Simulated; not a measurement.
**C(110) (R-3m bulk, slab 7 Å thick) with one adsorbed Se per surface cell: relaxation and tunnelling images**

Aim: relax C(110) (R-3m bulk, slab 7 Å thick) with one adsorbed Se per surface cell, then simulate its STM images at several biases, and see how charge moves on adsorption.

Computed with an electronic-structure code (DFT LDA, scalar-relativistic, plane waves, PAW, unless a step's input says otherwise).

## Step 1: The system as given

Symmetry: P2, No. 3, monoclinic system. The conventional cell has a = 3.635 Å, b = 26.728 Å, c = 4.254 Å, α = 90.00°, β = 112.96°, γ = 90.00°. C (site symmetry 1) has 2 C at 1.42 Å as nearest neighbours. Around C (site symmetry 1) lie 3 C at 1.42 Å. Se (site symmetry 2) is surrounded by 2 C at 1.96 Å.

As a file:

```
C Se
1.0
     3.63500    0.00000    0.00000
    -1.65948    3.91698    0.00000
     0.00000    0.00000   26.72816
C Se
14 1
Cartesian
  1.2890 1.3161 9.0000
  0.6865 2.6009 9.0000
  0.4593 3.2746 10.2280
  1.5163 0.6424 10.2280
  1.2890 1.3161 11.4561
  0.6865 2.6009 11.4561
  0.4593 3.2746 12.6841
  1.5163 0.6424 12.6841
  1.2890 1.3161 13.9121
  0.6865 2.6009 13.9121
  0.4593 3.2746 15.1401
  1.5163 0.6424 15.1401
  1.2890 1.3161 16.3682
  0.6865 2.6009 16.3682
  1.8175 0.0000 17.7282
```

Slab cut from the bulk at the bulk's listed lattice constants, lower half held.

## Step 2: Relaxing the atoms

input.yaml

```yaml
crystal:
  lattice:
    - [3.63499837, 0.0, 0.0]
    - [-1.65947662, 3.91697866, 0.0]
    - [0.0, 0.0, 26.7281581756]
  atoms:
    - { symbol: C, position: [0.508, 0.336, 0.3367235386] }
    - { symbol: C, position: [0.492, 0.664, 0.3367235386] }
    - { symbol: C, position: [0.508, 0.836, 0.382668581] }
    - { symbol: C, position: [0.492, 0.164, 0.382668581] }
    - { symbol: C, position: [0.508, 0.336, 0.4286136235] }
    - { symbol: C, position: [0.492, 0.664, 0.4286136235] }
    - { symbol: C, position: [0.508, 0.836, 0.474558666] }
    - { symbol: C, position: [0.492, 0.164, 0.474558666] }
    - { symbol: C, position: [0.508, 0.336, 0.5205037084] }
    - { symbol: C, position: [0.492, 0.664, 0.5205037084] }
    - { symbol: C, position: [0.508, 0.836, 0.5664487509] }
    - { symbol: C, position: [0.492, 0.164, 0.5664487509] }
    - { symbol: C, position: [0.508, 0.336, 0.6123937934] }
    - { symbol: C, position: [0.492, 0.664, 0.6123937934] }
    - { symbol: Se, position: [0.5, 0.0, 0.6632764614], spin: 2.0 }
basis:
  ecutwfc: 600.0
  fft_grid_basis: typed
kpoints:
  mp_grid: { grid: [8, 7, 1] }
hamiltonian:
  xc: lda
  pseudopotentials: { kind: paw }
scf:
  occupations: { method: gaussian, width: 0.1 }
output:
  forces: true
  eigenvalues: true
  populations: true
efield:
  axis: 3
  dipole_correction: true
  ramp_width: 0.04
magnetization:
  spin_polarized: true
relax:
  adjacent_minimum: "off"
  f_tol: 0.04
  max_steps: 40
  constraints: [{ sites: [0, 1, 2, 3, 4, 5] }]
```

Started as:

```console
> dft run input.yaml --threads 2 --pin off --max-ram 4423MiB --backend cpu --events-out ev --progress --plain --runs-dir out
```

The program printed:

```text
Warning: RAYON_NUM_THREADS=2 ignored (pool sized by the plan → 2); use --threads N
Engine: dft, x86_64-unknown-linux-gnu
Pseudopotentials: kind: paw
Pseudopotential: C, paw, valence charge 4, recommended cutoff 420 eV (normal), C.paw
Pseudopotential: Se, paw, valence charge 16, recommended cutoff 420 eV (normal), Se.paw
Functional definition: SPW92
  exchange = slater_x
  correlation = pw_c
Crystal: 15 atoms, lattice volume = 380.561 Å³
Basis set: ecut = 600 eV, 12725 PW (Γ)
Bands: 52, of which v1, the nominal top of the filled ones, is band 36 counted from 1 (35 counted from 0)
Symmetry: 2 space group operations
k-points: 29 of 56
Non-local potential: C, projectors of the file, l = 0: 2, l = 1: 2, l = 2: 1
Non-local potential: Se, projectors of the file, l = 0: 2, l = 1: 2, l = 2: 3, l = 3: 1
PAW form: soft (Blöchl's): semilocal exchange-correlation on the pseudo side does not see the compensation charge
PAW frozen core: C, regenerated for the run's functional, and the local potential with it (the file was generated under x = pbe(κ = 0.804, μ = 0.2195149727645171), c = pbe(β = 0.06672455060314922))
PAW frozen core: Se, regenerated for the run's functional, and the local potential with it (the file was generated under x = pbe(κ = 0.804, μ = 0.2195149727645171), c = pbe(β = 0.06672455060314922))
PAW one-centre angular grid: C, 110 points (default); XC on 64 Gauss nodes
PAW one-centre angular grid: Se, 590 points (default); XC on 64 Gauss nodes
Initial density: superposition of atomic densities (neutral atoms: chi_scale 0, normalization atom)
Starting moments: Σ|m| = 2 μB on 1 of 15 sites
Initial wavefunctions: pseudopotential atomic-orbital guess
Functional: x = slater, c = lda
SCF iter   1: F=—  HF=-8785.957652 eV  |F-HF|=—  |Δ(HF+E_count)|=         —  Δρ=5.71e-2 (↑5.71e-2 ↓5.57e-2)  dr2=5.37e1  dr2_m=5.71e0  M=0.203 μB ∫|m|=0.270 μB  β_m=0.30  ethr=3.10e-3  p=0.000 e·Å  D=4.96e-8 V/Å  ΔV_dip=-0.00 eV  dr2_dipole=1.50e1  V_vac-E_F(+/−)=7.85/7.85 eV  ⟨swp⟩=9.2  Hψ=16094  notcnv=0  defer=134
efield: sawtooth ramp at fractional position 0.9800 (placed from the atoms, in the widest stretch of the axis that holds none; the zero of the levels goes with the place), width 0.0400; the density the first Hamiltonian is built on has a dipole p = 0.000 e·Å; the dipole correction subtracts the counter field D = 4.96e-8 V/Å, which shifts the + side's vacuum level by -0.00 eV against the − side's; the planar-averaged density in the ramp window peaks in size at 1.5e-6 e/Å³
preconditioner: auto → LDOS  [metal: Δε(μ)=0.010 eV  Ē_g=14.681 eV  σ=0.100 eV  W_gap=0.06  n_scr=66 (ndim 8)  ℏωp=15.0 eV  f_vac=0.556  D(μ)=4.32/eV (n_scr^D=12)]
spin=Collinear: LDOS preconditioning applied to the charge; magnetization (m = ρ↑ − ρ↓) channel mixes plain (no charge-response kernel on spin).
SCF iter   2: F=—  HF=-8780.802769 eV  |F-HF|=—  |Δ(HF+E_count)|=    5.15e0  Δρ=3.82e-2 (↑3.82e-2 ↓3.73e-2)  dr2=2.58e1  dr2_m=2.80e0  M=0.211 μB ∫|m|=0.264 μB  β_m=0.30  ethr=3.10e-3  p=0.077 e·Å  D=3.67e-2 V/Å  ΔV_dip=-0.98 eV  dr2_dipole=7.51e0  V_vac-E_F(+/−)=6.62/7.60 eV  ⟨swp⟩=2.5  Hψ=5738  notcnv=0  defer=465  κ⁻¹=1.0e0(r=1)
SCF iter   3: F=—  HF=-8777.415819 eV  |F-HF|=—  |Δ(HF+E_count)|=    3.39e0  Δρ=2.14e-2 (↑2.14e-2 ↓2.10e-2)  dr2=2.17e0  dr2_m=1.38e0  M=0.089 μB ∫|m|=0.151 μB  β_m=0.30  ethr=3.10e-3  p=0.196 e·Å  D=9.34e-2 V/Å  ΔV_dip=-2.50 eV  dr2_dipole=4.10e-1  V_vac-E_F(+/−)=4.47/6.96 eV  ⟨swp⟩=3.5  Hψ=5975  notcnv=0  defer=485  κ⁻¹=3.6e-3(r=2)
SCF iter   4: F=—  HF=-8777.308102 eV  |F-HF|=—  |Δ(HF+E_count)|=   1.08e-1  Δρ=1.51e-2 (↑1.51e-2 ↓1.49e-2)  dr2=4.50e-1  dr2_m=6.85e-1  M=0.032 μB ∫|m|=0.097 μB  β_m=0.30  ethr=3.01e-3  p=0.170 e·Å  D=8.08e-2 V/Å  ΔV_dip=-2.16 eV  dr2_dipole=7.43e-2  V_vac-E_F(+/−)=4.45/6.61 eV  ⟨swp⟩=2.5  Hψ=3908  notcnv=0  defer=513  κ⁻¹=9.4e-4(r=3)
SCF iter   5: F=—  HF=-8777.236177 eV  |F-HF|=—  |Δ(HF+E_count)|=   7.19e-2  Δρ=1.01e-2 (↑1.01e-2 ↓9.98e-3)  dr2=1.08e-1  dr2_m=3.38e-1  M=0.018 μB ∫|m|=0.072 μB  β_m=0.30  ethr=6.25e-4  p=0.176 e·Å  D=8.38e-2 V/Å  ΔV_dip=-2.24 eV  dr2_dipole=2.88e-2  V_vac-E_F(+/−)=4.42/6.66 eV  ⟨swp⟩=2.3  Hψ=4272  notcnv=0  defer=517  κ⁻¹=1.9e-4(r=4)
SCF iter   6: F=—  HF=-8777.247203 eV  |F-HF|=—  |Δ(HF+E_count)|=   1.10e-2  Δρ=6.96e-3 (↑6.96e-3 ↓6.95e-3)  dr2=2.15e-2  dr2_m=1.67e-1  M=0.012 μB ∫|m|=0.053 μB  β_m=0.30  ethr=1.49e-4  p=0.173 e·Å  D=8.25e-2 V/Å  ΔV_dip=-2.20 eV  dr2_dipole=8.49e-3  V_vac-E_F(+/−)=4.39/6.59 eV  ⟨swp⟩=2.4  Hψ=3934  notcnv=0  defer=517  κ⁻¹=1.5e-4(r=5)
SCF iter   7: F=—  HF=-8777.258568 eV  |F-HF|=—  |Δ(HF+E_count)|=   1.14e-2  Δρ=4.90e-3 (↑4.90e-3 ↓4.89e-3)  dr2=1.29e-2  dr2_m=8.24e-2  M=0.009 μB ∫|m|=0.041 μB  β_m=0.31  ethr=2.98e-5  p=0.174 e·Å  D=8.26e-2 V/Å  ΔV_dip=-2.21 eV  dr2_dipole=4.76e-3  V_vac-E_F(+/−)=4.37/6.58 eV  ⟨swp⟩=1.0  Hψ=3336  notcnv=0  defer=517
Mixer restart at iter 7: flushing history
spin-set hold released at iteration 7 (site moments contracting): the magnetisation degrees of freedom join the quasi-Newton model from the next iteration; the mixer history was flushed
SCF iter   8: F=—  HF=-8777.264334 eV  |F-HF|=—  |Δ(HF+E_count)|=   5.77e-3  Δρ=3.40e-3 (↑3.40e-3 ↓3.39e-3)  dr2=6.68e-3  dr2_m=3.97e-2  M=0.007 μB ∫|m|=0.031 μB  β_m=0.65  ethr=1.79e-5  p=0.174 e·Å  D=8.29e-2 V/Å  ΔV_dip=-2.22 eV  dr2_dipole=2.47e-3  V_vac-E_F(+/−)=4.37/6.58 eV  ⟨swp⟩=1.1  Hψ=2534  notcnv=0  defer=516
density mixer auto → msr1: a metal under ldos (density of states about μ 0.34 of a free-electron gas's, 66 screened modes)
SCF iter   9: F=—  HF=-8777.270431 eV  |F-HF|=—  |Δ(HF+E_count)|=   6.10e-3  Δρ=1.47e-4 (↑1.24e-4 ↓1.47e-4)  dr2=1.53e-4  dr2_m=4.01e-5  M=0.002 μB ∫|m|=0.006 μB  β_m=0.67  ethr=9.28e-6  p=0.177 e·Å  D=8.40e-2 V/Å  ΔV_dip=-2.24 eV  dr2_dipole=8.06e-6  V_vac-E_F(+/−)=4.34/6.58 eV  ⟨swp⟩=2.1  Hψ=3020  notcnv=0  defer=516
SCF iter  10: F=—  HF=-8777.270449 eV  |F-HF|=—  |Δ(HF+E_count)|=   1.89e-5  Δρ=7.67e-5 (↑7.67e-5 ↓6.61e-5)  dr2=9.07e-5  dr2_m=7.40e-6  M=0.002 μB ∫|m|=0.004 μB  β_m=0.64  ethr=2.13e-7  p=0.176 e·Å  D=8.38e-2 V/Å  ΔV_dip=-2.24 eV  dr2_dipole=1.14e-5  V_vac-E_F(+/−)=4.34/6.58 eV  ⟨swp⟩=2.2  Hψ=4407  notcnv=0  defer=511
SCF iter  11: F=—  HF=-8777.270443 eV  |F-HF|=—  |Δ(HF+E_count)|=   6.63e-6  Δρ=3.63e-5 (↑3.43e-5 ↓3.63e-5)  dr2=1.80e-5  dr2_m=2.07e-6  M=0.002 μB ∫|m|=0.003 μB  β_m=0.71  ethr=5.56e-8  p=0.176 e·Å  D=8.38e-2 V/Å  ΔV_dip=-2.24 eV  dr2_dipole=2.10e-6  V_vac-E_F(+/−)=4.34/6.58 eV  ⟨swp⟩=26.5  Hψ=24044  notcnv=0
SCF iter  12: F=—  HF=-8777.270446 eV  |F-HF|=—  |Δ(HF+E_count)|=   2.94e-6  Δρ=1.46e-5 (↑1.18e-5 ↓1.46e-5)  dr2=6.67e-6  dr2_m=5.55e-8  M=0.002 μB ∫|m|=0.002 μB  β_m=0.57  ethr=2.50e-8  p=0.176 e·Å  D=8.39e-2 V/Å  ΔV_dip=-2.24 eV  dr2_dipole=1.60e-8  V_vac-E_F(+/−)=4.34/6.58 eV  ⟨swp⟩=9.7  Hψ=11770  notcnv=0
iter 13 did not close the SCF: its close was put off for the exchange–correlation potential of the local minority spin (scf_convergence_deferred on its scf_iter line)
SCF iter  13: F=-8777.270445 eV  HF=-8777.270445 eV  |F-HF|=3.23e-7  |Δ(HF+E_count)|=   5.78e-7  Δρ=5.67e-6 (↑4.94e-6 ↓5.67e-6)  dr2=5.08e-7  dr2_m=2.39e-8  M=0.002 μB ∫|m|=0.002 μB  β_m=0.62  ethr=9.26e-9  p=0.176 e·Å  D=8.38e-2 V/Å  ΔV_dip=-2.24 eV  dr2_dipole=1.08e-7  V_vac-E_F(+/−)=4.34/6.58 eV  ⟨swp⟩=7.9  Hψ=9903  notcnv=0
iter 14 did not close the SCF: its close was put off for an unfilled level that stood over its bar (scf_convergence_deferred on its scf_iter line)
SCF iter  14: F=-8777.270445 eV  HF=-8777.270445 eV  |F-HF|=1.16e-7  |Δ(HF+E_count)|=   1.04e-7  Δρ=2.43e-6 (↑2.24e-6 ↓2.43e-6)  dr2=1.55e-7  dr2_m=4.32e-9  M=0.002 μB ∫|m|=0.002 μB  β_m=0.60  ethr=7.05e-10  p=0.176 e·Å  D=8.38e-2 V/Å  ΔV_dip=-2.24 eV  dr2_dipole=9.77e-9  V_vac-E_F(+/−)=4.34/6.58 eV  ⟨swp⟩=3.6  Hψ=8006  notcnv=0
SCF iter  15: F=-8777.270445 eV  HF=-8777.270445 eV  |F-HF|=2.01e-9  |Δ(HF+E_count)|=   7.85e-9  Δρ=8.69e-7 (↑6.39e-7 ↓8.69e-7)  dr2=4.25e-9  dr2_m=1.44e-9  M=0.002 μB ∫|m|=0.002 μB  ethr=2.15e-10  p=0.176 e·Å  D=8.38e-2 V/Å  ΔV_dip=-2.24 eV  dr2_dipole=3.11e-10  V_vac-E_F(+/−)=4.34/6.58 eV  ⟨swp⟩=2.1  Hψ=7951  notcnv=0
WARN: the starting moments were not kept: the SCF closed with an absolute magnetisation of 1.8e-3 μB, where they sum to 2 μB in size (1 site). That is at most 0.1 of that sum. Measured as dr2_m measures the in/out step, that magnetisation stands 9.9e-7 eV from none, at or under the dr2_threshold of 4.0e-5 eV: it is no larger than a step whose dr2_m would equal this threshold. The system may hold no moment; this SCF shows only that its start led to no more than that. To try another start: raise the starting moments (crystal.atoms[].spin, magnetization.per_species, magnetization.initial_magnetization, or on a non-collinear deck that types none of these the spinor_matrix: blocks that start its atoms; where the total moment is fixed, keep their sum and leave initial_magnetization as it is; typed ones take the place of any that the run laid by itself, positive ones on a crystal's lanthanoids without a Hubbard term where scf.initial_density.shell_occupations: [] is typed) or, if the notice of its spin-set hold's release reads "site moments contracting" or "site moments show no strong build", lengthen the hold (scf.mixing.spin_hold: { on: { confirm: 4 } }). Each may lead to a state that holds a moment. A second SCF, from the converged charge density, with the starting moments and any scf.initial_density.shell_occupations laid on it anew, would have followed, and was not run: the deck does not ask for one (magnetization.retry_lost_moments is false, the default). To let it run, set magnetization.retry_lost_moments: true and run the deck again, where that key's refused combinations let it; where memory then withholds it, that run's warning says so.
SCF 1 converged in 15 iterations: F = -8777.270445 eV  dr2 = 4.25e-9
relax step   1: F+E_penalty+E_count = -8777.27044523 eV  Δ(F+E_penalty+E_count) = +0.000e0 eV  max|allowed force component| = 9.848e-1 eV/Å  Δτ_max = 0.0000 Å  (15 SCF iters, dr2 threshold 4.00e-5 eV, accepted)
[... 18 lines left out ...]
relax step   2: F+E_penalty+E_count = -8777.36517088 eV  Δ(F+E_penalty+E_count) = -9.473e-2 eV  max|allowed force component| = 5.123e-1 eV/Å  Δτ_max = 0.0450 Å  (6 SCF iters, dr2 threshold 6.06e-5 eV, accepted)
[... 17 lines left out ...]
relax step   3: F+E_penalty+E_count = -8777.38313233 eV  Δ(F+E_penalty+E_count) = -1.796e-2 eV  max|allowed force component| = 2.157e-1 eV/Å  Δτ_max = 0.0374 Å  (8 SCF iters, dr2 threshold 1.64e-5 eV, accepted)
[... 16 lines left out ...]
relax step   4: F+E_penalty+E_count = -8777.38476417 eV  Δ(F+E_penalty+E_count) = -1.632e-3 eV  max|allowed force component| = 4.216e-2 eV/Å  Δτ_max = 0.0150 Å  (7 SCF iters, dr2 threshold 8.24e-6 eV, accepted)
[... 27 lines left out ...]
relax step   5: F+E_penalty+E_count = -8777.38481621 eV  Δ(F+E_penalty+E_count) = -5.204e-5 eV  max|allowed force component| = 8.382e-3 eV/Å  Δτ_max = 0.0011 Å  (13 SCF iters, accepted)
SCF converged after 13 iterations
Magnetization: 0.0002 μB (36.0001 up, 35.9999 down)
Absolute magnetization: 0.0002 μB (∫|ρ↑−ρ↓|, with the PAW one-centre terms)
Spin contamination: 0.0000 ħ² per cell (⟨S²⟩ above its minimum at these occupations)
Per-site moments (μB) at R_I (Å): [(3.575883064246351e-5, 0.5853430876857327), (3.575883064242174e-5, 0.5853430876857327), (7.658374801469293e-6, 0.5853430876857328), (7.658374801477374e-6, 0.5853430876857328), (2.9962664209212694e-7, 0.5825905910354607), (2.9962664209309547e-7, 0.5825905910354608), (6.340049986981127e-7, 0.5815006189734457), (6.340049986926653e-7, 0.5815006189734457), (5.541714107221327e-8, 0.5816348264195947), (5.541714107696948e-8, 0.5816348264195949), (8.48312289528516e-9, 0.5816348264195949), (8.483122900424445e-9, 0.5816348264195947), (6.744925268100264e-8, 0.5840491709489868), (6.744925266271745e-8, 0.5840491709489868), (1.3910317558576926e-7, 0.8017888400550751)]
Free energy (F): -8777.384816 eV
Harris-Foulkes:  -8777.384816 eV  (|F-HF|=2.22e-10)
Internal energy: -8777.373684 eV  (E = F + TS)
E sigma→0 (E₀):  -8777.379250 eV
Entropy (-TS):   -0.011132 eV (-0.742 meV/atom)
Fermi energy:    -0.725853 eV
Dipole field:    D = 0.086111 V/Å  (p = 0.181102 e·Å, saw-weighted, corrected)
Work function:   Φ+ = 4.2779 eV   Φ− = 6.5795 eV
Levels:          The Fermi level and band energies are counted from a zero that moves with the ramp; work functions are not
--- Per-component energies (eV) ---
  E_band       = -1052.941695
  E_kinetic    = 1373.078902
  E_local      = -59043.931580  (includes V_loc(G=0)·N_el)
  E_nonlocal   = -190.986302
  E_hartree    = 28810.060710
  E_xc         = -760.696526
  E_vxc        = -914.947572  (∫ρ·V_xc dr)
  E_paw        = -3112.772689  (= ΣΔE_a)
  E_vpaw       = 106.362257  (= ΣTr[D̂ρ^β])
  E_aug_tail   = -0.000126  (compensation charges beyond the density's cutoff)
  E_efield     = 0.007797  (sawtooth field / dipole correction)
  E_vefield    = -2.639751  (∫n·V_field dr)
  E_ewald      = 24144.769112
  E_core_change = 3.097017  (= ΣΔE_core)
  E_smearing   = -0.011132  (= −TS)
  E_closure    = 0.000000  (closes the sum)
  Σ components = -8777.384816   (vs F -8777.384816, Δ=0.00e0)
--- Forces (eV/Å), atoms counted from 1 ---
  atom   1  C     -3.31398406     6.57131383     1.47304831
  atom   2  C      3.31398406    -6.57131383     1.47304831
  atom   3  C     -0.81502065     0.16999548    -1.17356399
  atom   4  C      0.81502065    -0.16999548    -1.17356399
  atom   5  C     -0.86064258     0.26190844    -0.29869171
  atom   6  C      0.86064258    -0.26190844    -0.29869171
  atom   7  C     -0.00099407     0.00327559    -0.00011044
  atom   8  C      0.00099407    -0.00327559    -0.00011044
  atom   9  C      0.00190044    -0.00290964     0.00106478
  atom  10  C     -0.00190044     0.00290964     0.00106478
  atom  11  C      0.00229927    -0.00169126    -0.00324981
  atom  12  C     -0.00229927     0.00169126    -0.00324981
  atom  13  C     -0.00238830     0.00838232     0.00125685
  atom  14  C      0.00238830    -0.00838232     0.00125685
  atom  15  Se     0.00000000     0.00000000     0.00068174
  max |Σ_I F_I| component: 1.90e-4 eV/Å
--- Band table (eV; the first three rows and the last of 58) ---
  k-point 0 ↑: bands = ["-49.6427", "-49.6404", "-49.4784", "-49.4094", "-49.3835", "-19.7703", "-18.8829", "-17.5573", "-15.8865", "-14.2265", "-14.1062", "-13.4156", "-13.3667", "-12.8019", "-12.4536", "-12.0444", "-10.3458", "-10.2690", "-9.6687", "-8.3655", "-8.1051", "-7.6368", "-6.7540", "-6.0266", "-6.0008", "-5.7485", "-5.3045", "-4.3942", "-4.3247", "-4.2328", "-2.8720", "-2.5877", "-2.2019", "-1.8118", "-1.0594", "-0.2111", "-0.1366", "0.5688", "0.7009", "1.0723", "1.6783", "2.0699", "3.6118", "3.6411", "3.6646", "4.4177", "4.5855", "4.6789", "5.3717", "5.6978", "6.0613", "6.9394"]
[... 3 lines left out ...]
--- Relaxed structure (5 steps of the walk, 5 accepted, 0 SCFs on fresh bases) ---
  F+E_penalty+E_count = -8777.38481621 eV   max|allowed force component| = 8.382e-3 eV/Å
  atoms:
    - { symbol: C, position: [0.508, 0.33599999999999997, 0.3367235386] }
    - { symbol: C, position: [0.492, 0.6639999999999999, 0.3367235386] }
    - { symbol: C, position: [0.508, 0.836, 0.382668581] }
    - { symbol: C, position: [0.492, 0.164, 0.382668581] }
    - { symbol: C, position: [0.508, 0.33599999999999997, 0.42861362350000004] }
    - { symbol: C, position: [0.492, 0.6639999999999999, 0.42861362350000004] }
    - { symbol: C, position: [0.49730881832955587, 0.8334258483452087, 0.4742172721251208] }
    - { symbol: C, position: [0.5026911816704441, 0.16657415165479128, 0.4742172721251208] }
    - { symbol: C, position: [0.501201227202553, 0.3344471684752665, 0.51997263762735] }
    - { symbol: C, position: [0.4987987727974469, 0.6655528315247333, 0.51997263762735] }
    - { symbol: C, position: [0.5002418960375673, 0.8312565206207746, 0.5657052188306129] }
    - { symbol: C, position: [0.4997581039624327, 0.16874347937922532, 0.5657052188306129] }
    - { symbol: C, position: [0.49939781350092527, 0.33054200130918787, 0.6119873123025459] }
    - { symbol: C, position: [0.5006021864990747, 0.6694579986908121, 0.6119873123025459] }
    - { symbol: Se, position: [0.5, -8.443163274791916e-19, 0.6621619689501315] }
--- Löwdin populations: 15 sites ---
  site symbol       q [e]    m [muB]
     0      C      3.9667     0.0001
     1      C      3.9667     0.0001
     2      C      3.9475     0.0000
     3      C      3.9475     0.0000
     4      C      3.9754     0.0000
     5      C      3.9754     0.0000
     6      C      3.9633     0.0000
     7      C      3.9633     0.0000
     8      C      3.9658    -0.0000
     9      C      3.9658    -0.0000
    10      C      3.9768    -0.0000
    11      C      3.9768    -0.0000
    12      C      4.0918     0.0000
    13      C      4.0918     0.0000
    14     Se     15.6776     0.0000
  spilling = 0.007607 (of n_electrons = 72.000000)
```

It took 5.8 min on 2 threads of Intel Xeon 6975P-C (Granite Rapids), shared host; peak memory 1.8 GiB.

Step by step:

```csv
step,energy from step 1 (eV/cell),largest force component (eV/Å)
1,0.0000,0.9848
2,-0.0947,0.5123
3,-0.1127,0.2157
4,-0.1143,0.0422
5,-0.1144,0.0084
```

Step 1 is the start.

The cell repeats along c, and a dipole correction in the vacuum removes the field between the copies.

Atoms 1, 2, 3, 4, 5, 6 (counted from 1; the input counts from 0) are held at their places.

From the log: work function 4.28 eV (top face), 6.58 eV (bottom face); dipole along +c 0.181 e·Å per cell.

[end of part 1 of 4]
